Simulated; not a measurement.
# Ti (Titanium) (101): surface energy and levels, part 3 of 3

The task, for Ti (Titanium): cut the (101) surface, relax it and get its surface energy and levels.

DFT r2SCAN, scalar-relativistic, plane waves, PAW.

## 5. Relaxing the (101) slab

input.yaml

```yaml
crystal:
  lattice:
    - [2.9351862662, 0.0, 0.0]
    - [-1.4675931331, 5.2889493082, 0.0]
    - [0.0, 0.0, 26.5170869081]
  atoms:
    - { symbol: Ti, position: [0.788618146, 0.5772362921, 0.2828364981] }
    - { symbol: Ti, position: [0.0578673397, 0.1157346794, 0.2968470466] }
    - { symbol: Ti, position: [0.4041133079, 0.8082266159, 0.3668997891] }
    - { symbol: Ti, position: [0.6733625016, 0.3467250032, 0.3809103376] }
    - { symbol: Ti, position: [0.0196084698, 0.0392169397, 0.4509630802] }
    - { symbol: Ti, position: [0.2888576635, 0.577715327, 0.4649736287] }
    - { symbol: Ti, position: [0.6351036317, 0.2702072635, 0.5350263713] }
    - { symbol: Ti, position: [0.9043528254, 0.8087056508, 0.5490369198] }
    - { symbol: Ti, position: [0.2505987936, 0.5011975873, 0.6190896624] }
    - { symbol: Ti, position: [0.5198479873, 0.0396959746, 0.6331002109] }
    - { symbol: Ti, position: [0.8660939555, 0.7321879111, 0.7031529534] }
    - { symbol: Ti, position: [0.1353431492, 0.2706862984, 0.7171635019] }
basis:
  ecutwfc: 500
kpoints:
  mp_grid: { grid: [12, 7, 1] }
hamiltonian:
  xc: r2scan
scf:
  occupations: { method: gaussian, width: 0.1 }
output:
  forces: true
  eigenvalues: true
  write_density: true
  write_potential: true
  elf: true
  volumetric_format: npy
relax:
  adjacent_minimum: "off"
  f_tol: 0.02
  max_steps: 60
efield:
  axis: 3
  dipole_correction: true
```

Launch:

```sh
$ dft run input.yaml --threads 2 --pin off --max-ram 5120MiB --backend cpu --events-out ev --progress --plain --runs-dir out
```

Standard output:

```text
Warning: crystal.symmetry: narrowed to the stabiliser of the k-point mesh — unitary ops 2 → 1; excluded 1 operation that carries a point of the 12×7×1 mesh (shift [0, 0, 0]) off the mesh (the run samples exactly the mesh kpoints.mp_grid names, as under crystal.symmetry.detect: false, and its converged state has the mesh's symmetry, not the crystal's; ε∞, the Born charges and the force constants of a linear response (`dielectric:` by the response, `phonons.method: dfpt`) are averaged over those of the crystal's operations that the state keeps within a tolerance, where `mesh_tensors`, `unaveraged_element` or `gamma_mean_max_change_ev_ang2` stands beside them; a row that `dielectric.field_direction` solves alone is averaged likewise, with nothing beside; a Γ-centred mesh of equal divisions is mapped onto itself by every operation and keeps the whole group, as does a half-shifted one under kpoints.further_shifts: images)
Warning: RAYON_NUM_THREADS=2 ignored (pool sized by the plan → 2); use --threads N
Engine: dft, aarch64-unknown-linux-gnu
Pseudopotentials: kind: paw
Pseudopotential: Ti, paw, valence charge 12, recommended cutoff 500 eV (meta_gga), Ti.paw
Functional definition: r2SCAN
  parameter k0 = 0.174
  parameter k1 = 0.065
  parameter a1 = 4.9479
  exchange = r2scan_x(k0 = k0, k1 = k1, a1 = a1)
  correlation = r2scan_c
Crystal: 12 atoms, lattice volume = 411.653 Å³
Basis set: ecut = 500 eV, 10443 PW (Γ), exchange–correlation on 96×180×800 points (64 copies of the dense FFT grid, shifted against one another)
Bands: 87, of which v1, the nominal top of the filled ones, is band 72 counted from 1 (71 counted from 0)
Symmetry: 1 space group operations
k-points: 43 of 84 (time reversal used)
Non-local potential: Ti, projectors of the file, l = 0: 3, l = 1: 2, l = 2: 3, l = 3: 1
PAW form: soft (Blöchl's): semilocal exchange-correlation on the pseudo side does not see the compensation charge
PAW frozen core: Ti, regenerated for the run's functional (the file was generated under x = pbe(κ = 0.804, μ = 0.2195149727645171), c = pbe(β = 0.06672455060314922))
PAW one-centre angular grid: Ti, 590 points (default); XC on 160 Gauss nodes
Initial density: superposition of atomic densities (neutral atoms: chi_scale 0, normalization atom), corrected by the library's trained network
Initial wavefunctions: pseudopotential atomic-orbital guess
Functional: x = r2scan, c = r2scan; τ floored in thin density (d = 2e-4 eV/Å³)
SCF iter   1: F=—  HF=-30048.051104 eV  |F-HF|=—  |Δ(HF+E_count)|=         —  Δρ=1.35e-2  dr2=1.47e0  dr2_τ=9.40e-2  ethr=1.77e-3  p=-0.000 e·Å  D=-4.27e-14 V/Å  ΔV_dip=0.00 eV  dr2_dipole=2.94e-8  V_vac-E_F(+/−)=3.76/3.76 eV  ⟨swp⟩=10.0  Hψ=18301  notcnv=0
efield: sawtooth ramp at fractional position 0.9500 (placed from the atoms, in the widest stretch of the axis that holds none; the zero of the levels goes with the place), width 0.1000; the density the first Hamiltonian is built on has a dipole p = -0.000 e·Å; the dipole correction subtracts the counter field D = -4.27e-14 V/Å, which shifts the + side's vacuum level by +0.00 eV against the − side's; the planar-averaged density in the ramp window peaks in size at 1.5e-4 e/Å³
preconditioner: auto → LDOS  [metal: Δε(μ)=0.008 eV  Ē_g=2.465 eV  σ=0.100 eV  W_gap=0.04  n_scr=72 (ndim 8)  ℏωp=12.7 eV  f_vac=0.432  D(μ)=17.32/eV (n_scr^D=138)  β→1.0]
SCF iter   2: F=—  HF=-30048.323224 eV  |F-HF|=—  |Δ(HF+E_count)|=   2.72e-1  Δρ=1.08e-2  dr2=4.80e-1  dr2_τ=3.71e-2  ethr=1.02e-3  p=0.000 e·Å  D=1.78e-5 V/Å  ΔV_dip=-0.00 eV  dr2_dipole=1.28e-5  V_vac-E_F(+/−)=4.08/4.08 eV  ⟨swp⟩=3.2  Hψ=7700  notcnv=0  defer=180
SCF iter   3: F=—  HF=-30048.243097 eV  |F-HF|=—  |Δ(HF+E_count)|=   8.01e-2  Δρ=2.50e-3  dr2=6.63e-2  dr2_τ=1.37e-3  ethr=3.33e-4  p=-0.000 e·Å  D=-2.03e-5 V/Å  ΔV_dip=0.00 eV  dr2_dipole=2.85e-6  V_vac-E_F(+/−)=3.99/3.99 eV  ⟨swp⟩=2.9  Hψ=6983  notcnv=0  defer=180
SCF iter   4: F=—  HF=-30048.241801 eV  |F-HF|=—  |Δ(HF+E_count)|=   1.30e-3  Δρ=9.72e-4  dr2=1.15e-2  dr2_τ=4.06e-4  ethr=4.61e-5  p=0.000 e·Å  D=1.20e-5 V/Å  ΔV_dip=-0.00 eV  dr2_dipole=1.02e-5  V_vac-E_F(+/−)=4.04/4.04 eV  ⟨swp⟩=2.6  Hψ=4849  notcnv=0  defer=180
SCF iter   5: F=—  HF=-30048.241497 eV  |F-HF|=—  |Δ(HF+E_count)|=   3.04e-4  Δρ=3.43e-4  dr2=1.27e-3  dr2_τ=3.19e-5  ethr=7.99e-6  p=-0.000 e·Å  D=-6.75e-6 V/Å  ΔV_dip=0.00 eV  dr2_dipole=5.66e-7  V_vac-E_F(+/−)=4.04/4.04 eV  ⟨swp⟩=2.0  Hψ=4524  notcnv=0  defer=179
SCF iter   6: F=—  HF=-30048.241427 eV  |F-HF|=—  |Δ(HF+E_count)|=   6.99e-5  Δρ=1.59e-4  dr2=3.18e-4  dr2_τ=2.42e-6  ethr=8.83e-7  p=0.000 e·Å  D=2.79e-6 V/Å  ΔV_dip=-0.00 eV  dr2_dipole=3.89e-7  V_vac-E_F(+/−)=4.03/4.03 eV  ⟨swp⟩=2.1  Hψ=4622  notcnv=0  defer=173
SCF iter   7: F=—  HF=-30048.241479 eV  |F-HF|=—  |Δ(HF+E_count)|=   5.17e-5  Δρ=1.78e-4  dr2=3.37e-4  dr2_τ=7.17e-6  ethr=2.21e-7  p=-0.000 e·Å  D=-4.94e-6 V/Å  ΔV_dip=0.00 eV  dr2_dipole=4.59e-7  V_vac-E_F(+/−)=4.03/4.03 eV  ⟨swp⟩=2.0  Hψ=4545  notcnv=0  defer=173
SCF iter   8: F=—  HF=-30048.241471 eV  |F-HF|=—  |Δ(HF+E_count)|=   7.93e-6  Δρ=6.47e-5  dr2=5.50e-5  dr2_τ=7.54e-7  ethr=2.21e-7  p=0.000 e·Å  D=3.99e-6 V/Å  ΔV_dip=-0.00 eV  dr2_dipole=2.30e-8  V_vac-E_F(+/−)=4.02/4.02 eV  ⟨swp⟩=2.0  Hψ=4006  notcnv=0  defer=173
SCF iter   9: F=-30048.241466 eV  HF=-30048.241470 eV  |F-HF|=4.11e-6  |Δ(HF+E_count)|=   9.19e-7  Δρ=2.19e-5  dr2=4.97e-6  dr2_τ=9.18e-8  ethr=6.94e-9  p=0.000 e·Å  D=1.90e-7 V/Å  ΔV_dip=-0.00 eV  dr2_dipole=6.31e-8  V_vac-E_F(+/−)=4.02/4.02 eV  ⟨swp⟩=22.3  Hψ=33679  notcnv=0
SCF 1 converged in 9 iterations: F = -30048.241466 eV  dr2 = 4.97e-6
relax step   1: F+E_penalty+E_count = -30048.24146568 eV  Δ(F+E_penalty+E_count) = +0.000e0 eV  max|allowed force component| = 4.053e-1 eV/Å  Δτ_max = 0.0000 Å  (9 SCF iters, dr2 threshold 1.00e-5 eV, accepted)
[... 13 lines left out ...]
relax step   2: F+E_penalty+E_count = -30048.30953863 eV  Δ(F+E_penalty+E_count) = -6.807e-2 eV  max|allowed force component| = 3.524e-1 eV/Å  Δτ_max = 0.1910 Å  (8 SCF iters, dr2 threshold 1.03e-5 eV, accepted)
[... 11 lines left out ...]
relax step   3: F+E_penalty+E_count = -30048.36480852 eV  Δ(F+E_penalty+E_count) = -5.527e-2 eV  max|allowed force component| = 6.263e-2 eV/Å  Δτ_max = 0.0539 Å  (7 SCF iters, dr2 threshold 7.76e-6 eV, accepted)
[... 12 lines left out ...]
relax step   4: F+E_penalty+E_count = -30048.36644341 eV  Δ(F+E_penalty+E_count) = -1.635e-3 eV  max|allowed force component| = 1.503e-2 eV/Å  Δτ_max = 0.0101 Å  (9 SCF iters, accepted)
iter 1 solved again at ethr=4.90e-12 eV; its pass at ethr=3.10e-3 eV (dr2=7.05e-9 eV) is discarded
SCF iter   1: F=—  HF=-30048.366443 eV  |F-HF|=—  |Δ(HF+E_count)|=         —  Δρ=1.09e-6  dr2=7.44e-9  dr2_τ=4.30e-10  ethr=4.90e-12  p=-0.000 e·Å  D=-8.20e-7 V/Å  ΔV_dip=0.00 eV  dr2_dipole=2.06e-12  V_vac-E_F(+/−)=3.94/3.94 eV  ⟨swp⟩=1.1  Hψ=10697  notcnv=0
efield: sawtooth ramp at fractional position 0.9500 (kept from the solve that this one continues, or follows in the run), width 0.1000; the density the first Hamiltonian is built on has a dipole p = -0.000 e·Å; the dipole correction subtracts the counter field D = -8.20e-7 V/Å, which shifts the + side's vacuum level by +0.00 eV against the − side's; the planar-averaged density in the ramp window peaks in size at 6.2e-6 e/Å³
preconditioner: auto → LDOS  [metal: Δε(μ)=0.003 eV  Ē_g=2.448 eV  σ=0.100 eV  W_gap=0.02  n_scr=72 (ndim 8)  ℏωp=12.7 eV  f_vac=0.441  D(μ)=17.38/eV (n_scr^D=138)  β→1.0]
SCF iter   2: F=-30048.366443 eV  HF=-30048.366443 eV  |F-HF|=4.79e-9  |Δ(HF+E_count)|=   5.66e-9  Δρ=8.68e-7  dr2=6.27e-9  dr2_τ=1.94e-10  ethr=4.90e-12  p=-0.000 e·Å  D=-8.13e-7 V/Å  ΔV_dip=0.00 eV  dr2_dipole=2.41e-13  V_vac-E_F(+/−)=3.94/3.94 eV  ⟨swp⟩=11.5  Hψ=23288  notcnv=0
SCF 5 converged in 2 iterations: F = -30048.366443 eV  dr2 = 6.27e-9
WARN: The output density's exchange-correlation potential varies sharply where the density is thin. Do not read a vacuum level from v_tot or v_xc, or from such a field of the output density. On a cell that repeats whose density bears no net charge and no dipole along the vacuum's axis use v_es (v_loc + v_h of the components); under efield.dipole_correction with no amplitude use v_es + v_field, which holds any external_charges[].barrier, or the levels of the report's work_function block, which leave it out; under a non-zero efield.amplitude the vacuum is tilted and has no level; on a cell that repeats and bears such a dipole with no correction it is tilted too, and efield.dipole_correction with no amplitude gives each side of its ramp a level where efield: is served; in a cell that repeats whose density bears a net charge (total_charge, or a fill off its count) it is curved and has none; of a slab under crystal.periodic whose density bears no net charge use v_es, which has a level on each side, short of where the two are joined; of another it falls or rises all the way out and has none; of a slab beside external_charges read slab_vacuum_level instead, which it has where they leave it neutral. The grid or the basis barely resolves most such structure, and the values can differ between equally converged runs; as a rule a tighter scf.convergence.dr2_threshold does not remove it. Where the density itself ripples (under the LDA too) a higher basis.ecutwfc lessens it. The files hold the spikes' plane waves up to the density's cutoff. Files: v_tot_of_output_density and the like, and their columns of v_z.tsv (output.write_potential); v_xc_of_output_density and the like, and their columns of v_comp_z.tsv (output.write_potential_components). Measured: with its Gaussian average of σ = 0.25 Å subtracted twice, the exchange-correlation potential is over 0.1 eV at 5968 of the grid points where the equally averaged density (valence and model cores) is under 1e-3 e/Å³, and 2.99 eV at the most among them, at an averaged density of 1.0e-7 e/Å³. The input density's (outcome.potential() and, of a run that writes arrays, v_tot and v_xc) is over 0.1 eV, so measured, at 2935 points of its own thin density, 1.03 eV at the most. See output.write_potential in the manual, Limitations
SCF converged after 2 iterations
Free energy (F): -30048.366443 eV
Harris-Foulkes:  -30048.366443 eV  (|F-HF|=4.79e-9)
Internal energy: -30048.279528 eV  (E = F + TS)
E sigma→0 (E₀):  -30048.322986 eV
Entropy (-TS):   -0.086916 eV (-7.243 meV/atom)
Fermi energy:    4.932702 eV
Dipole field:    D = -0.000001 V/Å  (p = -0.000003 e·Å, saw-weighted, corrected)
Work function:   Φ+ = 3.9350 eV   Φ− = 3.9350 eV
Levels:          The Fermi level and band energies are counted from a zero that moves with the ramp; work functions are not
--- Per-component energies (eV) ---
  E_band       = -3262.465667
  E_kinetic    = 3265.652100
  E_local      = -146157.645606  (includes V_loc(G=0)·N_el)
  E_nonlocal   = 91.548932
  E_hartree    = 71589.186798
  E_xc         = -1109.626122
  E_vxc        = -1587.002313  (∫ρ·V_xc dr)
  E_paw        = -12681.889936  (= ΣΔE_a)
  E_vpaw       = -2163.383130  (= ΣTr[D̂ρ^β])
  E_aug_tail   = 0.001096  (compensation charges beyond the density's cutoff)
  E_vtau       = 110.004228  (kinetic-family band-sum trace: ∫τ·v_τ [+ j·A + Jᵃ·Aᵃ] dr)
  E_efield     = 0.000000  (sawtooth field / dipole correction)
  E_vefield    = 0.000000  (∫n·V_field dr)
  E_ewald      = 54957.534697
  E_core_change = -3.041486  (= ΣΔE_core)
  E_smearing   = -0.086916  (= −TS)
  E_closure    = -0.000000  (closes the sum)
  Σ components = -30048.366443   (vs F -30048.366443, Δ=0.00e0)
--- Forces (eV/Å), atoms counted from 1 ---
  atom   1  Ti    -0.00013073    -0.00284455    -0.01162927
  atom   2  Ti     0.00045484     0.00027214    -0.00385662
  atom   3  Ti    -0.00077632    -0.00965872    -0.00209783
  atom   4  Ti     0.00058333     0.01501139     0.01463403
  atom   5  Ti    -0.00032848    -0.00218616     0.00012618
  atom   6  Ti     0.00019775    -0.00010091    -0.00132614
  atom   7  Ti    -0.00020112     0.00010336     0.00139282
  atom   8  Ti     0.00033042     0.00217458    -0.00014598
  atom   9  Ti    -0.00057946    -0.01491413    -0.01473878
  atom  10  Ti     0.00077182     0.00971344     0.00207765
  atom  11  Ti    -0.00045185    -0.00033987     0.00381499
  atom  12  Ti     0.00013334     0.00275366     0.01174782
  max |Σ_I F_I| component: 1.58e-5 eV/Å
--- Band table (eV; the first three rows and the last of 43) ---
  k-point 0: bands = ["-54.3637", "-54.3634", "-54.2726", "-54.2319", "-54.2212", "-54.2016", "-54.1628", "-54.1549", "-54.1495", "-54.1462", "-54.0688", "-54.0672", "-29.8475", "-29.8258", "-29.7756", "-29.7484", "-29.7365", "-29.7194", "-29.7074", "-29.6795", "-29.6051", "-29.4816", "-29.4424", "-29.3791", "-29.3509", "-29.3509", "-29.3145", "-29.2955", "-29.2568", "-29.2533", "-29.2416", "-29.2224", "-29.2189", "-29.2183", "-29.2133", "-29.2057", "-29.1895", "-29.1893", "-29.1695", "-29.1577", "-29.1542", "-29.1451", "-29.1218", "-29.0953", "-29.0812", "-29.0714", "-29.0393", "-29.0314", "-1.4751", "-0.8684", "0.0448", "1.0478", "1.8249", "2.1757", "2.2054", "2.3397", "2.4876", "2.5626", "2.9168", "2.9439", "3.8082", "3.8371", "3.9984", "4.1478", "4.1815", "4.3842", "4.7402", "4.8211", "4.8988", "4.9478", "5.0550", "5.1521", "5.4314", "5.5805", "5.6619", "5.7213", "5.8461", "5.9562", "5.9631", "5.9753", "6.0230", "6.0638", "6.1071", "6.1099", "6.1359", "6.2669", "6.2819"]
[... 3 lines left out ...]
--- Relaxed structure (4 steps of the walk, 4 accepted, 0 SCFs on fresh bases) ---
  F+E_penalty+E_count = -30048.36644341 eV   max|allowed force component| = 1.503e-2 eV/Å
  atoms:
    - { symbol: Ti, position: [0.7881068005544003, 0.5770235008664546, 0.2862337231583488] }
    - { symbol: Ti, position: [0.06442622921382701, 0.12929533173802407, 0.3008781069591338] }
    - { symbol: Ti, position: [0.39954340378231784, 0.7998203107044795, 0.36607121658985337] }
    - { symbol: Ti, position: [0.670637844397771, 0.34155151056093735, 0.3806764304866767] }
    - { symbol: Ti, position: [0.019717972937588542, 0.03984030997251336, 0.4510939035950339] }
    - { symbol: Ti, position: [0.2887633731438177, 0.5774303737148163, 0.46489683863699577] }
    - { symbol: Ti, position: [0.6351974103586214, 0.2704896112247898, 0.5351028925371317] }
    - { symbol: Ti, position: [0.9042423141802963, 0.808079402446163, 0.5489062276317928] }
    - { symbol: Ti, position: [0.2533227373118479, 0.5063688297211549, 0.6193242202468151] }
    - { symbol: Ti, position: [0.5244162073607961, 0.04809956791781434, 0.6339284952894179] }
    - { symbol: Ti, position: [0.8595387248367603, 0.7186336039045186, 0.69912249200709] }
    - { symbol: Ti, position: [0.13585475342195483, 0.27090319022833403, 0.7137654528617101] }
```

Wall time 20 min (2 threads of Arm Neoverse V2, shared host); peak memory 2.8 GiB.

Relaxation path:

| step | energy from step 1 (eV/cell) | largest force component (eV/Å) |
| --- | --- | --- |
| 1 | 0.0000 | 0.4053 |
| 2 | -0.0681 | 0.3524 |
| 3 | -0.1233 | 0.0626 |
| 4 | -0.1250 | 0.0150 |

Step 1 is the start.

From the log: work function 3.94 eV.

Plane-averaged electrostatic potential energy of an electron across the slab, counted from the Fermi level:

z (Å), V (eV) and a bar:
```
     1.59       3.94 ##############################
     2.12       3.94 ##############################
     2.65       3.93 ##############################
     2.92       3.93 ##############################
     3.45       3.93 ##############################
     3.98       3.92 ##############################
     4.51       3.90 ##############################
     5.04       3.82 ##############################
     5.30       3.72 ##############################
     5.83       3.24 #############################
     6.36       1.82 ##########################
     6.89      -2.55 ##################
     7.42      -9.66 ####
     7.69     -11.46 
     8.22      -8.57 ######
     8.75      -2.83 #################
     9.28      -6.24 ##########
     9.81     -11.47 
    10.08     -11.10 #
    10.61      -4.91 #############
    11.14      -1.94 ###################
    11.67      -8.15 #######
    12.20     -11.68 
    12.46     -10.04 ###
    12.99      -3.21 ################
    13.52      -3.21 ################
    14.05     -10.04 ###
    14.32     -11.68 
    14.85      -8.15 #######
    15.38      -1.94 ###################
    15.91      -4.91 #############
    16.44     -11.10 #
    16.71     -11.47 
    17.24      -6.24 ##########
    17.77      -2.83 #################
    18.30      -8.57 ######
    18.83     -11.46 
    19.09      -9.66 ####
    19.62      -2.55 ##################
    20.15       1.82 ##########################
    20.68       3.24 #############################
    21.21       3.72 ##############################
    21.48       3.82 ##############################
    22.01       3.90 ##############################
    22.54       3.92 ##############################
    23.07       3.93 ##############################
    23.60       3.93 ##############################
    23.87       3.93 ##############################
    24.40       3.94 ##############################
    24.93       3.94 ##############################
```

Axes a, b and c in the maps are those of this run's conventional cell (a, b, c = 10.578, 2.935, 26.517 Å).

Density in a lattice plane of the grid's cell (edges 10.58 and 26.52 Å, at 0.000 of the third edge), which holds Ti.

Ten even steps from ' ' (0.00 e/Å³) to '@' (9.97 e/Å³):
```
                    
                    
                    
                    
                    
  ==..          --**
          ++        
    ..::            
            ==..  @@
                    
@@    **            
              --    
        **          
::##            ##  
                    
                    
                    
                    
                    
                    
```
Columns run along the first of these edges and rows up along the second, over one cell in 10 and 20 even steps from the bottom left corner. Atoms in the plane (fractional): Ti at (0.79, 0.29), Ti at (0.06, 0.30), Ti at (0.40, 0.37), Ti at (0.67, 0.38), Ti at (0.02, 0.45), Ti at (0.29, 0.46), Ti at (0.64, 0.54), Ti at (0.90, 0.55), Ti at (0.25, 0.62), Ti at (0.52, 0.63), Ti at (0.86, 0.70), Ti at (0.14, 0.71).

ELF in the same plane.

Values, 12 rows by 6 columns:
```
0.00 0.00 0.00 0.00 0.00 0.00
0.01 0.01 0.02 0.02 0.02 0.01
0.33 0.18 0.61 0.74 0.72 0.04
0.67 0.28 0.65 0.27 0.71 0.23
0.25 0.19 0.27 0.47 0.44 0.19
0.26 0.65 0.10 0.68 0.13 0.70
0.21 0.74 0.18 0.76 0.18 0.77
0.14 0.37 0.11 0.43 0.35 0.55
0.08 0.67 0.38 0.57 0.40 0.13
0.01 0.03 0.01 0.02 0.02 0.00
0.00 0.00 0.00 0.00 0.00 0.00
0.00 0.00 0.00 0.00 0.00 0.00
```
Columns run along the first of these edges and rows up along the second, over one cell in 6 and 12 even steps from the bottom left corner. Atoms in the plane (fractional): Ti at (0.79, 0.29), Ti at (0.06, 0.30), Ti at (0.40, 0.37), Ti at (0.67, 0.38), Ti at (0.02, 0.45), Ti at (0.29, 0.46), Ti at (0.64, 0.54), Ti at (0.90, 0.55), Ti at (0.25, 0.62), Ti at (0.52, 0.63), Ti at (0.86, 0.70), Ti at (0.14, 0.71).

Both are smooth fields of the valence electrons: close to the nuclei they are not physical.

Maxima of ELF outside the ion cores: 0.85 outside the outer layer, 1.8 Å from Ti; 0.81 between the atoms, 2.1 Å from Ti.

## 6. Surface energy and levels of (101)

γ = (E_slab − N E_bulk) / (2A); here N = 12 and A = 15.52 Å².

|  | as cut | relaxed |
| --- | --- | --- |
| surface energy, mean of both faces | 2.19 J/m² | 2.12 J/m² |
| work function | 4.02 eV | 3.94 eV |
| dipole along +c (e·Å/cell) | 0.000 | 0.000 |

Spacings of the planes, from the bottom up:

```
plane  atoms  spacing to the next, as cut (Å)  relaxed (Å)  change (%)  rumpling (Å)
    1     Ti                            0.372        0.388        +4.5         0.000
    2     Ti                            1.858        1.729        -6.9         0.000
    3     Ti                            0.372        0.387        +4.2         0.000
    4     Ti                            1.858        1.867        +0.5         0.000
    5     Ti                            0.372        0.366        -1.5         0.000
    6     Ti                            1.858        1.862        +0.2         0.000
    7     Ti                            0.372        0.366        -1.5         0.000
    8     Ti                            1.858        1.867        +0.5         0.000
    9     Ti                            0.372        0.387        +4.2         0.000
   10     Ti                            1.858        1.729        -6.9         0.000
   11     Ti                            0.372        0.388        +4.5         0.000
   12     Ti                                                                   0.000
```

## 7. Outcome

This closing draws on all 3 parts.

| quantity | value |
| --- | --- |
| surface energy, (101), cut with Ti on top | 2.12 J/m² |
| work function, (101), cut with Ti on top | 3.94 eV |

What this shows: On (101) the top spacing expands by 4.5 %, and relaxation gains 0.065 J/m² a face. Another spacing, gap 2 from the bottom, changes more, by -6.9 %.
